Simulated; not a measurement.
# SnO₂: energy over volume and cell shape, part 2 of 4

Aim: map the energy of SnO₂ (Pbcn, No. 60; 12 atoms in the cell) over two coordinates, and find its wells, ridges and stiffness.

DFT PBE, scalar-relativistic, plane waves, PAW.

## Step 3: The relaxation

Changes to input.yaml since step 2:

```diff
@@ -21,3 +21,3 @@
 kpoints:
-  mp_grid: { grid: [4, 4, 4] }
+  mp_grid: { grid: [6, 6, 6] }
 hamiltonian:
@@ -26,3 +26,3 @@
 scf:
-  occupations: { method: gaussian, width: 0.1 }
+  occupations: { method: gaussian, width: 0.02 }
 output:
@@ -31 +31,10 @@
   eigenvalues: true
+  write_density: true
+  write_potential: true
+  elf: true
+  volumetric_format: npy
+relax:
+  adjacent_minimum: "off"
+  f_tol: 0.005
+  max_steps: 80
+  cell: { stress_tol: 0.05 }
```

Started as:

```bash
dft run input.yaml --threads 4 --pin off --max-ram 8192MiB --backend cpu --events-out ev --progress --plain --runs-dir out
```

Log:

```text
Warning: RAYON_NUM_THREADS=4 ignored (pool sized by the plan → 4); use --threads N
Engine: dft, aarch64-unknown-linux-gnu
Pseudopotentials: kind: paw
Pseudopotential: Sn, paw, valence charge 14, recommended cutoff 420 eV (normal), <dir>
Pseudopotential: O, paw, valence charge 6, recommended cutoff 420 eV (normal), <dir>
Functional definition: PBE
  parameter kappa = 0.804
  parameter beta = 0.06672455060314922
  exchange = pbe_x(kappa = kappa, mu = beta*pi^2/3)
  correlation = pbe_c(beta = beta)
Crystal: 12 atoms, lattice volume = 142.886 Å³
Basis set: ecut = 520 eV, 3831 PW (Γ), exchange–correlation on 72×90×80 points (8 copies of the dense FFT grid, shifted against one another)
Bands: 64, of which v1, the nominal top of the filled ones, is band 52 counted from 1 (51 counted from 0)
Symmetry: 8 space group operations
Space group: Pbcn (ITA 60), of the structure as read, at distance tolerance 5.2e-5 Å
k-points: 64 of 216
Non-local potential: Sn, projectors of the file, l = 0: 2, l = 1: 2, l = 2: 2, l = 3: 1
Non-local potential: O, projectors of the file, l = 0: 2, l = 1: 2, l = 2: 1
PAW form: soft (Blöchl's): semilocal exchange-correlation on the pseudo side does not see the compensation charge
PAW one-centre angular grid: Sn, 590 points (default); XC on 64 Gauss nodes
PAW one-centre angular grid: O, 110 points (default); XC on 64 Gauss nodes
Initial density: superposition of atomic densities (chi_scale 0.1, normalization cell, long waves kept (reshape's long-wave potential 0.00 eV rms))
Initial wavefunctions: pseudopotential atomic-orbital guess
Functional: x = pbe(κ = 0.804, μ = 0.2195149727645171), c = pbe(β = 0.06672455060314922)
SCF iter   1: F=—  HF=-28637.534625 eV  |F-HF|=—  |Δ(HF+E_count)|=         —  Δρ=7.93e-2  dr2=7.03e0  ethr=3.10e-3  ⟨swp⟩=6.1  Hψ=17394  notcnv=0  defer=19
preconditioner: auto → Resta (q_TF=auto, 2.588 Å⁻¹)  ε∞=3.5  [insulator: Δε(μ)=1.817 eV  Ē_g=20.006 eV  σ=0.020 eV  W_gap=1.00  n_scr=38 (ndim 8)  ℏωp=31.7 eV  f_vac=0.000  D(μ)=0.00/eV (n_scr^D=0)  ε∞_Penn≈3.5]
SCF iter   2: F=—  HF=-28636.226463 eV  |F-HF|=—  |Δ(HF+E_count)|=    1.31e0  Δρ=3.89e-2  dr2=1.67e0  ethr=3.10e-3  ⟨swp⟩=3.0  Hψ=8347  notcnv=0  defer=497
SCF iter   3: F=—  HF=-28635.982983 eV  |F-HF|=—  |Δ(HF+E_count)|=   2.43e-1  Δρ=6.92e-3  dr2=5.45e-2  ethr=1.60e-3  ⟨swp⟩=2.6  Hψ=6371  notcnv=0  defer=497
SCF iter   4: F=—  HF=-28636.000361 eV  |F-HF|=—  |Δ(HF+E_count)|=   1.74e-2  Δρ=1.09e-3  dr2=1.15e-3  ethr=5.24e-5  ⟨swp⟩=2.3  Hψ=6133  notcnv=0  defer=497
SCF iter   5: F=—  HF=-28636.002493 eV  |F-HF|=—  |Δ(HF+E_count)|=   2.13e-3  Δρ=1.73e-4  dr2=5.89e-5  ethr=1.10e-6  ⟨swp⟩=2.0  Hψ=5765  notcnv=0  defer=497
SCF iter   6: F=—  HF=-28636.002551 eV  |F-HF|=—  |Δ(HF+E_count)|=   5.74e-5  Δρ=3.53e-5  dr2=2.24e-6  ethr=5.66e-8  ⟨swp⟩=2.1  Hψ=6182  notcnv=0  defer=497
SCF iter   7: F=-28636.002554 eV  HF=-28636.002554 eV  |F-HF|=2.82e-8  |Δ(HF+E_count)|=   3.11e-6  Δρ=7.89e-6  dr2=8.51e-8  ethr=9.62e-11  ⟨swp⟩=17.1  Hψ=38823  notcnv=0
SCF 1 converged in 7 iterations: F = -28636.002554 eV  dr2 = 8.51e-8
relax step   1: F+E_penalty+E_count = -28636.00255369 eV  Δ(F+E_penalty+E_count) = +0.000e0 eV  max|allowed force component| = 6.213e-2 eV/Å  Δτ_max = 0.0000 Å  P = +6.955 GPa  Ω = 142.886 Å³  (7 SCF iters, dr2 threshold 1.00e-7 eV, accepted)
Crystal: 12 atoms, lattice volume = 147.846 Å³
Basis set: ecut = 520 eV, 3979 PW (Γ), exchange–correlation on 72×90×80 points (8 copies of the dense FFT grid, shifted against one another)
Initial density: handed on by an earlier stage of this run
Initial wavefunctions: those handed on with the density
iter 1 solved again at ethr=4.65e-5 eV; its pass at ethr=3.10e-3 eV (dr2=4.84e-2 eV) is discarded
SCF iter   1: F=—  HF=-28636.119575 eV  |F-HF|=—  |Δ(HF+E_count)|=         —  Δρ=6.30e-3  dr2=4.84e-2  ethr=4.65e-5  ⟨swp⟩=4.3  Hψ=17995  notcnv=0  defer=7
preconditioner: auto → Resta (q_TF=auto, 2.573 Å⁻¹)  ε∞=3.6  [insulator: Δε(μ)=0.970 eV  Ē_g=19.253 eV  σ=0.020 eV  W_gap=1.00  n_scr=38 (ndim 8)  ℏωp=31.1 eV  f_vac=0.034  D(μ)=0.00/eV (n_scr^D=0)  ε∞_Penn≈3.6]
SCF iter   2: F=—  HF=-28636.107435 eV  |F-HF|=—  |Δ(HF+E_count)|=   1.21e-2  Δρ=1.74e-3  dr2=3.33e-3  ethr=4.65e-5  ⟨swp⟩=2.8  Hψ=6421  notcnv=0  defer=5
SCF iter   3: F=—  HF=-28636.107400 eV  |F-HF|=—  |Δ(HF+E_count)|=   3.44e-5  Δρ=8.86e-4  dr2=1.12e-3  ethr=3.20e-6  ⟨swp⟩=2.0  Hψ=6006  notcnv=0  defer=5
SCF iter   4: F=—  HF=-28636.107506 eV  |F-HF|=—  |Δ(HF+E_count)|=   1.05e-4  Δρ=1.50e-4  dr2=4.35e-5  ethr=1.07e-6  ⟨swp⟩=3.0  Hψ=6563  notcnv=0  defer=5
SCF iter   5: F=—  HF=-28636.107541 eV  |F-HF|=—  |Δ(HF+E_count)|=   3.49e-5  Δρ=5.00e-5  dr2=2.74e-6  ethr=4.18e-8  ⟨swp⟩=2.8  Hψ=7152  notcnv=0  defer=5
SCF iter   6: F=-28636.107547 eV  HF=-28636.107547 eV  |F-HF|=2.06e-7  |Δ(HF+E_count)|=   6.28e-6  Δρ=7.22e-6  dr2=8.26e-8  ethr=1.15e-9  ⟨swp⟩=14.1  Hψ=37010  notcnv=0
SCF 2 converged in 6 iterations: F = -28636.107547 eV  dr2 = 8.26e-8
  Residual-converged pass: ⟨swp⟩=1.0  Hψ=4353  notcnv=0  max |occ|·‖R‖ = 7.0e-9 eV (tolerance 1.0e-8 eV)  dr2=8.26e-8  dr2_onsite=2.26e-9  max |Δocc| = 6.4e-278
relax step   2: F+E_penalty+E_count = -28636.10754706 eV  Δ(F+E_penalty+E_count) = -1.050e-1 eV  max|allowed force component| = 3.488e-2 eV/Å  Δτ_max = 0.0080 Å  P = +0.330 GPa  Ω = 147.846 Å³  energy of the carried Pulay correction = -5.289e-4 eV  (6 SCF iters, dr2 threshold 1.20e-6 eV, accepted)
Crystal: 12 atoms, lattice volume = 147.988 Å³
iter 1 solved again at ethr=6.15e-7 eV; its pass at ethr=3.10e-3 eV (dr2=6.40e-4 eV) is discarded
SCF iter   1: F=—  HF=-28636.109275 eV  |F-HF|=—  |Δ(HF+E_count)|=         —  Δρ=1.14e-3  dr2=6.96e-4  ethr=6.15e-7  ⟨swp⟩=4.9  Hψ=17072  notcnv=0  defer=5
preconditioner: auto → Resta (q_TF=auto, 2.573 Å⁻¹)  ε∞=3.6  [insulator: Δε(μ)=0.991 eV  Ē_g=19.256 eV  σ=0.020 eV  W_gap=1.00  n_scr=38 (ndim 8)  ℏωp=31.1 eV  f_vac=0.030  D(μ)=0.00/eV (n_scr^D=0)  ε∞_Penn≈3.6]
SCF iter   2: F=—  HF=-28636.109192 eV  |F-HF|=—  |Δ(HF+E_count)|=   8.30e-5  Δρ=5.44e-4  dr2=1.58e-4  ethr=6.15e-7  ⟨swp⟩=2.0  Hψ=5388  notcnv=0
SCF iter   3: F=—  HF=-28636.109113 eV  |F-HF|=—  |Δ(HF+E_count)|=   7.94e-5  Δρ=1.80e-4  dr2=2.96e-5  ethr=1.52e-7  ⟨swp⟩=2.2  Hψ=6002  notcnv=0
SCF iter   4: F=—  HF=-28636.109108 eV  |F-HF|=—  |Δ(HF+E_count)|=   4.61e-6  Δρ=3.28e-5  dr2=8.84e-7  ethr=2.84e-8  ⟨swp⟩=2.0  Hψ=5371  notcnv=0
SCF iter   5: F=-28636.109109 eV  HF=-28636.109109 eV  |F-HF|=4.80e-8  |Δ(HF+E_count)|=   5.51e-7  Δρ=6.52e-6  dr2=4.24e-8  ethr=4.17e-10  ⟨swp⟩=13.5  Hψ=32926  notcnv=0
SCF 3 converged in 5 iterations: F = -28636.109109 eV  dr2 = 4.24e-8
relax step   3: F+E_penalty+E_count = -28636.10910871 eV  Δ(F+E_penalty+E_count) = -1.562e-3 eV  max|allowed force component| = 2.257e-2 eV/Å  Δτ_max = 0.0072 Å  P = +0.025 GPa  Ω = 147.988 Å³  energy of the carried Pulay correction = -5.437e-4 eV  (5 SCF iters, dr2 threshold 4.34e-7 eV, accepted)
Crystal: 12 atoms, lattice volume = 148.012 Å³
Basis set: ecut = 520 eV, 3983 PW (Γ), exchange–correlation on 72×90×80 points (8 copies of the dense FFT grid, shifted against one another)
iter 1 solved again at ethr=3.28e-8 eV; its pass at ethr=3.10e-3 eV (dr2=3.41e-5 eV) is discarded
SCF iter   1: F=—  HF=-28636.109304 eV  |F-HF|=—  |Δ(HF+E_count)|=         —  Δρ=2.57e-4  dr2=3.84e-5  ethr=3.28e-8  ⟨swp⟩=3.0  Hψ=15729  notcnv=0
preconditioner: auto → Resta (q_TF=auto, 2.572 Å⁻¹)  ε∞=3.6  [insulator: Δε(μ)=0.994 eV  Ē_g=19.254 eV  σ=0.020 eV  W_gap=1.00  n_scr=38 (ndim 8)  ℏωp=31.1 eV  f_vac=0.030  D(μ)=0.00/eV (n_scr^D=0)  ε∞_Penn≈3.6]
SCF iter   2: F=—  HF=-28636.109240 eV  |F-HF|=—  |Δ(HF+E_count)|=   6.43e-5  Δρ=1.27e-4  dr2=9.88e-6  ethr=3.28e-8  ⟨swp⟩=2.0  Hψ=5378  notcnv=0
SCF iter   3: F=—  HF=-28636.109232 eV  |F-HF|=—  |Δ(HF+E_count)|=   7.21e-6  Δρ=4.02e-5  dr2=1.64e-6  ethr=9.50e-9  ⟨swp⟩=2.6  Hψ=5744  notcnv=0
SCF iter   4: F=—  HF=-28636.109232 eV  |F-HF|=—  |Δ(HF+E_count)|=   2.51e-7  Δρ=8.08e-6  dr2=6.39e-8  ethr=1.58e-9  ⟨swp⟩=2.0  Hψ=5603  notcnv=0
SCF iter   5: F=-28636.109232 eV  HF=-28636.109232 eV  |F-HF|=2.92e-9  |Δ(HF+E_count)|=   3.40e-8  Δρ=1.68e-6  dr2=2.82e-9  ethr=3.06e-11  ⟨swp⟩=11.9  Hψ=28663  notcnv=0
SCF 4 converged in 5 iterations: F = -28636.109232 eV  dr2 = 2.82e-9
relax step   4: F+E_penalty+E_count = -28636.10923211 eV  Δ(F+E_penalty+E_count) = -1.234e-4 eV  max|allowed force component| = 8.237e-3 eV/Å  Δτ_max = 0.0016 Å  P = -0.017 GPa  Ω = 148.012 Å³  energy of the carried Pulay correction = -5.463e-4 eV  (5 SCF iters, dr2 threshold 3.18e-8 eV, accepted)
iter 1 solved again at ethr=6.93e-9 eV; its pass at ethr=3.10e-3 eV (dr2=7.21e-6 eV) is discarded
SCF iter   1: F=—  HF=-28636.109318 eV  |F-HF|=—  |Δ(HF+E_count)|=         —  Δρ=9.28e-5  dr2=7.60e-6  ethr=6.93e-9  ⟨swp⟩=2.4  Hψ=15507  notcnv=0
preconditioner: auto → Resta (q_TF=auto, 2.572 Å⁻¹)  ε∞=3.6  [insulator: Δε(μ)=0.996 eV  Ē_g=19.255 eV  σ=0.020 eV  W_gap=1.00  n_scr=38 (ndim 8)  ℏωp=31.1 eV  f_vac=0.030  D(μ)=0.00/eV (n_scr^D=0)  ε∞_Penn≈3.6]
SCF iter   2: F=—  HF=-28636.109249 eV  |F-HF|=—  |Δ(HF+E_count)|=   6.91e-5  Δρ=4.24e-5  dr2=1.45e-6  ethr=6.93e-9  ⟨swp⟩=2.3  Hψ=6029  notcnv=0
SCF iter   3: F=—  HF=-28636.109249 eV  |F-HF|=—  |Δ(HF+E_count)|=   5.06e-8  Δρ=1.05e-5  dr2=1.14e-7  ethr=1.40e-9  ⟨swp⟩=2.7  Hψ=7069  notcnv=0
SCF iter   4: F=—  HF=-28636.109249 eV  |F-HF|=—  |Δ(HF+E_count)|=   3.66e-8  Δρ=5.85e-6  dr2=3.51e-8  ethr=1.10e-10  ⟨swp⟩=2.7  Hψ=6940  notcnv=0
SCF iter   5: F=-28636.109249 eV  HF=-28636.109249 eV  |F-HF|=7.68e-10  |Δ(HF+E_count)|=   8.47e-9  Δρ=8.70e-7  dr2=7.00e-10  ethr=4.08e-12  ⟨swp⟩=10.1  Hψ=28577  notcnv=0
SCF 5 converged in 5 iterations: F = -28636.109249 eV  dr2 = 7.00e-10
relax step   5: F+E_penalty+E_count = -28636.10924896 eV  Δ(F+E_penalty+E_count) = -1.685e-5 eV  max|allowed force component| = 1.722e-3 eV/Å  Δτ_max = 0.0004 Å  P = -0.008 GPa  Ω = 148.012 Å³  energy of the carried Pulay correction = -5.463e-4 eV  (5 SCF iters, dr2 threshold 4.24e-9 eV, accepted)
Initial wavefunctions: pseudopotential atomic-orbital guess (no wavefunctions were taken with the density)
iter 1 solved again at ethr=5.42e-8 eV; its pass at ethr=3.10e-3 eV (dr2=5.64e-5 eV) is discarded
SCF iter   1: F=—  HF=-28636.109706 eV  |F-HF|=—  |Δ(HF+E_count)|=         —  Δρ=5.97e-5  dr2=1.83e-7  ethr=5.42e-8  ⟨swp⟩=4.0  Hψ=31008  notcnv=0
preconditioner: auto → Resta (q_TF=auto, 2.572 Å⁻¹)  ε∞=3.6  [insulator: Δε(μ)=0.995 eV  Ē_g=19.255 eV  σ=0.020 eV  W_gap=1.00  n_scr=38 (ndim 8)  ℏωp=31.1 eV  f_vac=0.030  D(μ)=0.00/eV (n_scr^D=0)  ε∞_Penn≈3.6]
SCF iter   2: F=—  HF=-28636.109685 eV  |F-HF|=—  |Δ(HF+E_count)|=   2.11e-5  Δρ=3.03e-5  dr2=5.12e-8  ethr=1.76e-10  ⟨swp⟩=2.3  Hψ=6274  notcnv=0
SCF iter   3: F=—  HF=-28636.109701 eV  |F-HF|=—  |Δ(HF+E_count)|=   1.68e-5  Δρ=3.17e-6  dr2=6.75e-9  ethr=4.93e-11  ⟨swp⟩=2.0  Hψ=6144  notcnv=0
SCF iter   4: F=-28636.109701 eV  HF=-28636.109701 eV  |F-HF|=8.69e-10  |Δ(HF+E_count)|=   4.50e-8  Δρ=4.16e-7  dr2=6.83e-11  ethr=1.00e-12  ⟨swp⟩=6.5  Hψ=25362  notcnv=0
SCF 6 converged in 4 iterations: F = -28636.109701 eV  dr2 = 6.83e-11
relax step   6: F+E_penalty+E_count = -28636.10970136 eV  Δ(F+E_penalty+E_count) = -4.524e-4 eV  max|allowed force component| = 1.745e-3 eV/Å  Δτ_max = 0.0000 Å  P = -0.013 GPa  Ω = 148.012 Å³  stress off target by 2.46e-2 GPa  SCF on the basis re-selected at this cell (its energy is not comparable with the rows above)  (4 SCF iters)
basis re-selected at this cell: Δ(F+E_penalty+E_count) = -4.524e-4 eV, ΔP = -0.005 GPa vs the last step (what re-selecting the basis moved, of the pressure what is left beyond the Pulay correction that the steps carried, after the strain that the cell walked since its last selection, with what the two solves' SCF thresholds leave and, on support functions, any second-order correction that the steps lacked; it is no measure of the basis error at this ecutwfc). This SCF's stress stands 2.46e-2 GPa from its target on what of the cell is left free (relax.cell.stress_tol is 5.00e-2 GPa) and its largest allowed force component is 1.75e-3 eV/Å (relax.f_tol is 5.00e-3 eV/Å): within both
SCF converged after 4 iterations
Free energy (F): -28636.109701 eV
Harris-Foulkes:  -28636.109701 eV  (|F-HF|=8.69e-10)
Internal energy: -28636.109701 eV  (E = F + TS)
E sigma→0 (E₀):  -28636.109701 eV
Fermi energy:    9.260872 eV
--- Per-component energies (eV) ---
  E_band       = -271.470899
  E_kinetic    = 2026.527503
  E_local      = -6337.145037  (includes V_loc(G=0)·N_el)
  E_nonlocal   = 1001.128582
  E_hartree    = 2874.831786
  E_xc         = -1069.848578
  E_vxc        = -1045.366811  (∫ρ·V_xc dr)
  E_paw        = -18798.601786  (= ΣΔE_a)
  E_vpaw       = -1666.280620  (= ΣTr[D̂ρ^β])
  E_aug_tail   = 0.001997  (compensation charges beyond the density's cutoff)
  E_ewald      = -8333.004168
  E_smearing   = -0.000000  (= −TS)
  E_closure    = 0.000000  (closes the sum)
  Σ components = -28636.109701   (vs F -28636.109701, Δ=0.00e0)
--- Forces (eV/Å), atoms counted from 1 ---
  atom   1  Sn    -0.00000000    -0.00121044     0.00000000
  atom   2  Sn     0.00000000     0.00121044     0.00000000
  atom   3  Sn     0.00000000     0.00121044    -0.00000000
  atom   4  Sn     0.00000000    -0.00121044     0.00000000
  atom   5  O     -0.00174526    -0.00000905    -0.00045231
  atom   6  O     -0.00174526     0.00000905     0.00045231
  atom   7  O      0.00174526     0.00000905    -0.00045231
  atom   8  O      0.00174526    -0.00000905     0.00045231
  atom   9  O     -0.00174526     0.00000905    -0.00045231
  atom  10  O     -0.00174526    -0.00000905     0.00045231
  atom  11  O      0.00174526    -0.00000905    -0.00045231
  atom  12  O      0.00174526     0.00000905     0.00045231
  max |Σ_I F_I| component: 3.47e-18 eV/Å
--- Stress (GPa, compression-positive) ---
       -0.024636       0.000000       0.000000
        0.000000       0.001479       0.000000
        0.000000       0.000000      -0.015706
  P = ⅓ Tr σ = -0.0130 GPa (-0.130 kbar)
--- Band table (eV; the first three rows and the last of 64) ---
  k-point 0: bands = ["-11.8611", "-11.7321", "-11.6598", "-11.4037", "-11.3033", "-11.1628", "-11.0743", "-11.0598", "-11.0359", "-10.9970", "-10.9807", "-10.9743", "-10.9488", "-10.9388", "-10.9157", "-10.9054", "-10.9009", "-10.8939", "-10.8890", "-10.8709", "-9.6617", "-8.1167", "-7.8797", "-7.8105", "-7.5665", "-6.5657", "-6.5070", "-6.3301", "1.1561", "2.1212", "2.3241", "3.8550", "4.2504", "4.5380", "4.8245", "5.9703", "5.9734", "6.0011", "6.1566", "6.6174", "6.7944", "6.8069", "7.4156", "7.4660", "7.6784", "7.9125", "8.1339", "8.1683", "8.2066", "8.6156", "8.6614", "8.7500", "9.7585", "14.5343", "14.6312", "15.3896", "15.4216", "16.3893", "17.1021", "18.5142", "18.6594", "18.8365", "19.3379", "19.7603"]
  k-point 1: bands = ["-11.8193", "-11.7725", "-11.7301", "-11.3098", "-11.2407", "-11.1566", "-11.1349", "-11.0651", "-11.0369", "-10.9970", "-10.9821", "-10.9681", "-10.9681", "-10.9487", "-10.9355", "-10.9030", "-10.8891", "-10.8873", "-10.8865", "-10.8752", "-9.5841", "-8.2571", "-7.8460", "-7.7509", "-7.6466", "-6.5111", "-6.4736", "-6.4072", "1.2077", "2.1676", "2.3437", "4.0072", "4.4441", "4.6019", "4.7404", "5.3562", "5.7002", "5.9082", "6.2534", "6.6698", "6.7072", "7.3160", "7.3824", "7.4686", "7.6147", "7.8257", "8.0927", "8.1559", "8.1851", "8.6097", "8.6607", "8.6627", "10.4509", "14.4360", "14.5302", "15.2566", "15.7734", "16.4277", "16.7087", "17.8710", "18.6836", "18.9006", "19.2626", "19.9499"]
  k-point 2: bands = ["-11.8330", "-11.8172", "-11.6989", "-11.3068", "-11.1650", "-11.1386", "-11.1258", "-11.0837", "-11.0386", "-11.0074", "-10.9891", "-10.9870", "-10.9551", "-10.9524", "-10.9508", "-10.9138", "-10.8880", "-10.8853", "-10.8829", "-10.8777", "-9.3561", "-8.6017", "-7.9048", "-7.7994", "-7.4221", "-6.6451", "-6.4202", "-6.4100", "1.3558", "1.8682", "2.9831", "4.2212", "4.5435", "4.7447", "4.8976", "5.0378", "5.1743", "5.2395", "5.7655", "6.8878", "6.9513", "6.9552", "7.5880", "7.6731", "7.7633", "7.8395", "8.0717", "8.1267", "8.3415", "8.5984", "8.6052", "8.6513", "11.6535", "13.8161", "14.5282", "14.8926", "16.2501", "16.6749", "16.7143", "16.9184", "17.9178", "19.0204", "19.5898", "19.9218"]
  k-point 63: bands = ["-11.6807", "-11.6807", "-11.6807", "-11.6807", "-11.1855", "-11.1855", "-11.1855", "-11.1855", "-11.0192", "-11.0192", "-11.0192", "-11.0192", "-10.9173", "-10.9173", "-10.9173", "-10.9173", "-10.8864", "-10.8864", "-10.8864", "-10.8864", "-8.0735", "-8.0735", "-8.0735", "-8.0735", "-7.1245", "-7.1245", "-7.1245", "-7.1245", "2.7173", "2.7173", "2.7173", "2.7173", "5.0115", "5.0115", "5.0115", "5.0115", "5.6362", "5.6362", "5.6362", "5.6362", "7.2845", "7.2845", "7.2845", "7.2845", "7.7363", "7.7363", "7.7363", "7.7363", "8.4329", "8.4329", "8.4329", "8.4329", "13.8168", "13.8168", "13.8168", "13.8168", "17.1677", "17.1677", "17.1677", "17.1677", "19.3986", "19.3986", "19.3986", "19.3986"]
--- Relaxed structure (5 steps of the walk, 5 accepted, 1 SCFs on fresh bases) ---
  F+E_penalty+E_count = -28636.10970136 eV   max|allowed force component| = 1.745e-3 eV/Å   (the final SCF, on the basis selected at the relaxed cell)
  cell:  # Å, volume = 148.0122 Å³
    - [4.790385613825573, 0.0, 0.0]
    - [0.0, 5.823685400822468, 0.0]
    - [0.0, 0.0, 5.305533531421332]
  atoms:
    - { symbol: Sn, position: [0.5, 0.6651654909271348, 0.7500000000000001] }
    - { symbol: Sn, position: [-2.289691032886325e-20, 0.8348345090728653, 0.25] }
    - { symbol: Sn, position: [0.5, 0.3348345090728651, 0.25] }
    - { symbol: Sn, position: [-2.289691032886325e-20, 0.1651654909271348, 0.7500000000000001] }
    - { symbol: O, position: [0.7301204267263381, 0.6070551963786274, 0.07816815148838173] }
    - { symbol: O, position: [0.2301204267263382, 0.8929448036213726, 0.9218318485116185] }
    - { symbol: O, position: [0.769879573273662, 0.8929448036213726, 0.5781681514883817] }
    - { symbol: O, position: [0.2698795732736618, 0.6070551963786274, 0.4218318485116182] }
    - { symbol: O, position: [0.7301204267263381, 0.39294480362137246, 0.5781681514883817] }
    - { symbol: O, position: [0.2301204267263382, 0.10705519637862752, 0.4218318485116182] }
    - { symbol: O, position: [0.769879573273662, 0.10705519637862752, 0.07816815148838173] }
    - { symbol: O, position: [0.2698795732736618, 0.39294480362137246, 0.9218318485116185] }
```

It took 2.8 min on 4 threads of Arm Neoverse N1, shared host; peak memory 0.96 GiB.

Step by step:

| step | E - E(step 1) (eV/cell) | largest force component (eV/Å) | pressure (GPa) | volume (Å³) |
| --- | --- | --- | --- | --- |
| 1 | 0.0000 | 0.0621 | 6.95 | 142.89 |
| 2 | -0.1050 | 0.0349 | 0.33 | 147.85 |
| 3 | -0.1066 | 0.0226 | 0.03 | 147.99 |
| 4 | -0.1067 | 0.0082 | -0.02 | 148.01 |
| 5 | -0.1067 | 0.0017 | -0.01 | 148.01 |
| 6 | -0.1071 | 0.0017 | -0.01 | 148.01 |

Step 1 is the start. Step 6 repeats the geometry before it on a plane-wave basis chosen anew for that cell, so its energy need not be comparable with the rows above.

|  | before | after | change |
| --- | --- | --- | --- |
| a (Å) | 4.735 | 4.790 | +1.2 % |
| b (Å) | 5.751 | 5.824 | +1.3 % |
| c (Å) | 5.247 | 5.306 | +1.1 % |
| volume (Å³/atom) | 11.91 | 12.33 | +3.6 % |
| shortest distance (Å) | 2.037 | 2.065 | +1.3 % |
| space group (0.01 Å) | Pbcn | Pbcn | same |

The run keeps the 8 symmetry operations of the start, so it could not have lowered the symmetry.

Density in a lattice plane of the grid's cell (edges 4.79 and 5.31 Å, at 0.107 of the third edge), which holds O.

Ten even steps from ' ' (0.02 e/Å³) to '@' (8.56 e/Å³):
```
                                ........    
..                                          
----..                                  ..--
##**==..                              ..==**
@@%%++::                              ::++%%
%%**==..                              ..==**
----..                                  ..--
..                                          
      ........                              
    ..::--====::..                          
    ..--**%%##==..                          
    ..--##%%##==..                          
    ..::==++==::..                          
        ......                              
                                            
                              ........      
                            ..::==++==::..  
                            ..==##%%##--..  
                            ..==##%%**--..  
                            ..::--==--::..  
```
Columns run along the first of these edges and rows up along the second, over one cell in 22 and 20 even steps from the bottom left corner. Atoms in the plane (fractional): O at (0.23, 0.42), O at (0.77, 0.08).

ELF in the same plane.

Ten even steps from '0' (0.01) to '9' (0.84):
```
1111111100002589998742
2221111100000246665322
1122111100000012222211
0012211000000000112210
0001211000000000112100
0012211000000000112210
1112222210000001111211
2223567642000001111122
1247999985200001111111
2589889997400000111001
3798657998510000000001
3799646898510000000001
2699988986310000000000
1379999864211112222110
0135776532111235676531
1011222211112468899974
2000000000013799889996
3100000000015899656997
3100000000015899756897
2100111000004799999985
```
Columns run along the first of these edges and rows up along the second, over one cell in 22 and 20 even steps from the bottom left corner. Atoms in the plane (fractional): O at (0.23, 0.42), O at (0.77, 0.08).

Both are smooth fields of the valence electrons: close to the nuclei they are not physical.

Maxima of ELF outside the ion cores: 0.87 beside O, off the lines to its neighbours, 0.6 Å from O.

(Continued in part 3 of 4.)
